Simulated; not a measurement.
# NaTi5Se8: ions taken out

This session takes NaTi5Se8 and sets out to relax the crystal and take Na out step by step and find the energy, voltage and change of the cell.

Computed with an electronic-structure code (DFT r2SCAN, scalar-relativistic, plane waves, PAW, unless a step's input says otherwise).

### Step 1. The starting structure

The structure is monoclinic, space group C2/m (No. 12). The conventional cell has a = 18.967 Å, b = 3.641 Å, c = 9.041 Å, α = 90.00°, β = 104.93°, γ = 90.00°. Around Na (site symmetry 2/m) lie 10 Se at 3.34 to 3.60 Å and 2 Na at 3.64 Å. Ti (site symmetry 2/m) is surrounded by 6 Se at 2.57 to 2.63 Å. Ti (site symmetry m) has 6 Se at 2.49 to 2.72 Å as nearest neighbours. Around Ti (site symmetry m) lie 6 Se at 2.50 to 2.69 Å. Se (site symmetry m) has 4 Ti at 2.49 to 2.66 Å and 1 Na at 3.60 Å as nearest neighbours. Se (site symmetry m) is surrounded by 3 Ti at 2.55 to 2.63 Å and 2 Na at 3.34 Å. Se (site symmetry m) has 3 Ti at 2.50 to 2.56 Å and 2 Na at 3.55 Å as nearest neighbours. Around Se (site symmetry m) lie 5 Ti at 2.68 to 2.72 Å.

Coordinates:

```
CELL_PARAMETERS angstrom
9.48328 -1.82027 0.00000
9.48328 1.82027 0.00000
-2.32972 0.00000 8.73550
ATOMIC_POSITIONS crystal
Na 0.50000 0.50000 0.50000
Ti 0.00000 0.00000 0.00000
Ti 0.65032 0.65032 0.98385
Ti 0.70963 0.70963 0.35132
Ti 0.29037 0.29037 0.64868
Ti 0.34968 0.34968 0.01615
Se 0.57451 0.57451 0.17130
Se 0.08207 0.08207 0.80617
Se 0.16027 0.16027 0.49618
Se 0.23861 0.23861 0.15564
Se 0.76139 0.76139 0.84436
Se 0.83973 0.83973 0.50382
Se 0.91793 0.91793 0.19383
Se 0.42549 0.42549 0.82870
```

Source of the structure: the Materials Project (structure only).

### Step 2. A first look at the start

input.yaml

```yaml
crystal:
  lattice:
    - [9.4832819826, -1.82027285, 0.0]
    - [9.4832819826, 1.82027285, 0.0]
    - [-2.3297150932, 0.0, 8.7355041956]
  atoms:
    - { symbol: Na, position: [0.5, 0.5, 0.5] }
    - { symbol: Ti, position: [0.0, 0.0, 0.0], spin: -1.0 }
    - { symbol: Ti, position: [0.65031994, 0.65031994, 0.98385351], spin: -1.0 }
    - { symbol: Ti, position: [0.70963363, 0.70963363, 0.35132394], spin: 1.0 }
    - { symbol: Ti, position: [0.29036637, 0.29036637, 0.64867606], spin: 1.0 }
    - { symbol: Ti, position: [0.34968006, 0.34968006, 0.01614649], spin: -1.0 }
    - { symbol: Se, position: [0.57451161, 0.57451161, 0.17129993] }
    - { symbol: Se, position: [0.08207483, 0.08207483, 0.80616727] }
    - { symbol: Se, position: [0.1602722, 0.1602722, 0.49617948] }
    - { symbol: Se, position: [0.23861494, 0.23861494, 0.15563711] }
    - { symbol: Se, position: [0.76138506, 0.76138506, 0.84436289] }
    - { symbol: Se, position: [0.8397278, 0.8397278, 0.50382052] }
    - { symbol: Se, position: [0.91792517, 0.91792517, 0.19383273] }
    - { symbol: Se, position: [0.42548839, 0.42548839, 0.82870007] }
basis:
  ecutwfc: 500
kpoints:
  mp_grid: { grid: [6, 6, 2] }
hamiltonian:
  xc: r2scan
scf:
  occupations: { method: gaussian, width: 0.1 }
  lower_state_search: "off"
output:
  forces: true
  stress: true
  eigenvalues: true
  populations: true
magnetization:
  spin_polarized: true
```

Started as:

```console
dft run input.yaml --threads 2 --pin off --max-ram 5120MiB --backend cpu --events-out ev --progress --plain --runs-dir out
```

The log of the run, cut to the lines that bear on the results:

```text
[...]
this state was not tested for a lower state beside it, because the mixer in use, unlike msr1, does not test its closes by its own steps (another_mixer; see scf.mixing.algorithm and scf.lower_state_search)
SCF converged after 25 iterations
Magnetization: -0.4263 μB (98.2869 up, 98.7131 down)
Absolute magnetization: 4.7570 μB (∫|ρ↑−ρ↓|, with the PAW one-centre terms)
Spin contamination: 1.7829 ħ² per cell (⟨S²⟩ above its minimum at these occupations)
[...]
Free energy (F): -57854.564620 eV
[...]
E sigma→0 (E₀):  -57854.552337 eV
Entropy (-TS):   -0.024568 eV (-1.755 meV/atom)
Fermi energy:    9.989109 eV
[...]
--- Forces (eV/Å), atoms counted from 1 ---
[...]
        0.000000      -0.114418       0.000000
        0.081204       0.000000      -0.134407
  P = ⅓ Tr σ = -0.1035 GPa (-1.035 kbar)
--- Band table (eV; the first three rows and the last of 52) ---
[...]
--- Löwdin populations: 14 sites ---
  site symbol       q [e]    m [muB]
     0     Na      8.2883    -0.0041
     1     Ti     11.2920    -0.9762
     2     Ti     11.2420    -0.7492
     3     Ti     11.2665     0.9717
     4     Ti     11.2665     0.9717
     5     Ti     11.2420    -0.7492
     6     Se     16.4093     0.0593
     7     Se     16.5109     0.0719
     8     Se     16.4609    -0.0796
     9     Se     16.4983     0.0084
    10     Se     16.4983     0.0084
    11     Se     16.4609    -0.0796
    12     Se     16.5109     0.0719
    13     Se     16.4093     0.0593
  spilling = 0.003269 (of n_electrons = 197.000000)
```

Run time: 81 s. Hardware: 2 threads of AMD EPYC 9R45 (Zen 5), shared host; peak memory 2.5 GiB.

By site:

```tsv
atom	moment in the atom's sphere (μB)	Löwdin electrons
Na1	0.00	8.29
Ti2	-0.71	11.29
Ti3	-0.55	11.24
Ti4	0.71	11.27
Ti5	0.71	11.27
Ti6	-0.55	11.24
Se7	0.03	16.41
Se8	0.04	16.51
Se9	-0.04	16.46
Se10	0.00	16.50
Se11	0.00	16.50
Se12	-0.04	16.46
Se13	0.04	16.51
Se14	0.03	16.41
```

The Löwdin counts miss 0.64 of the 197 electrons, which the atomic orbitals do not span, so they are no charges.

The probe gives pressure -0.1 GPa, largest force 0.08 eV/Å, gap on this mesh none (metal). The gap decides the next run's mesh: 8×8×4 points.

(Part 1 of 4 ends here.)
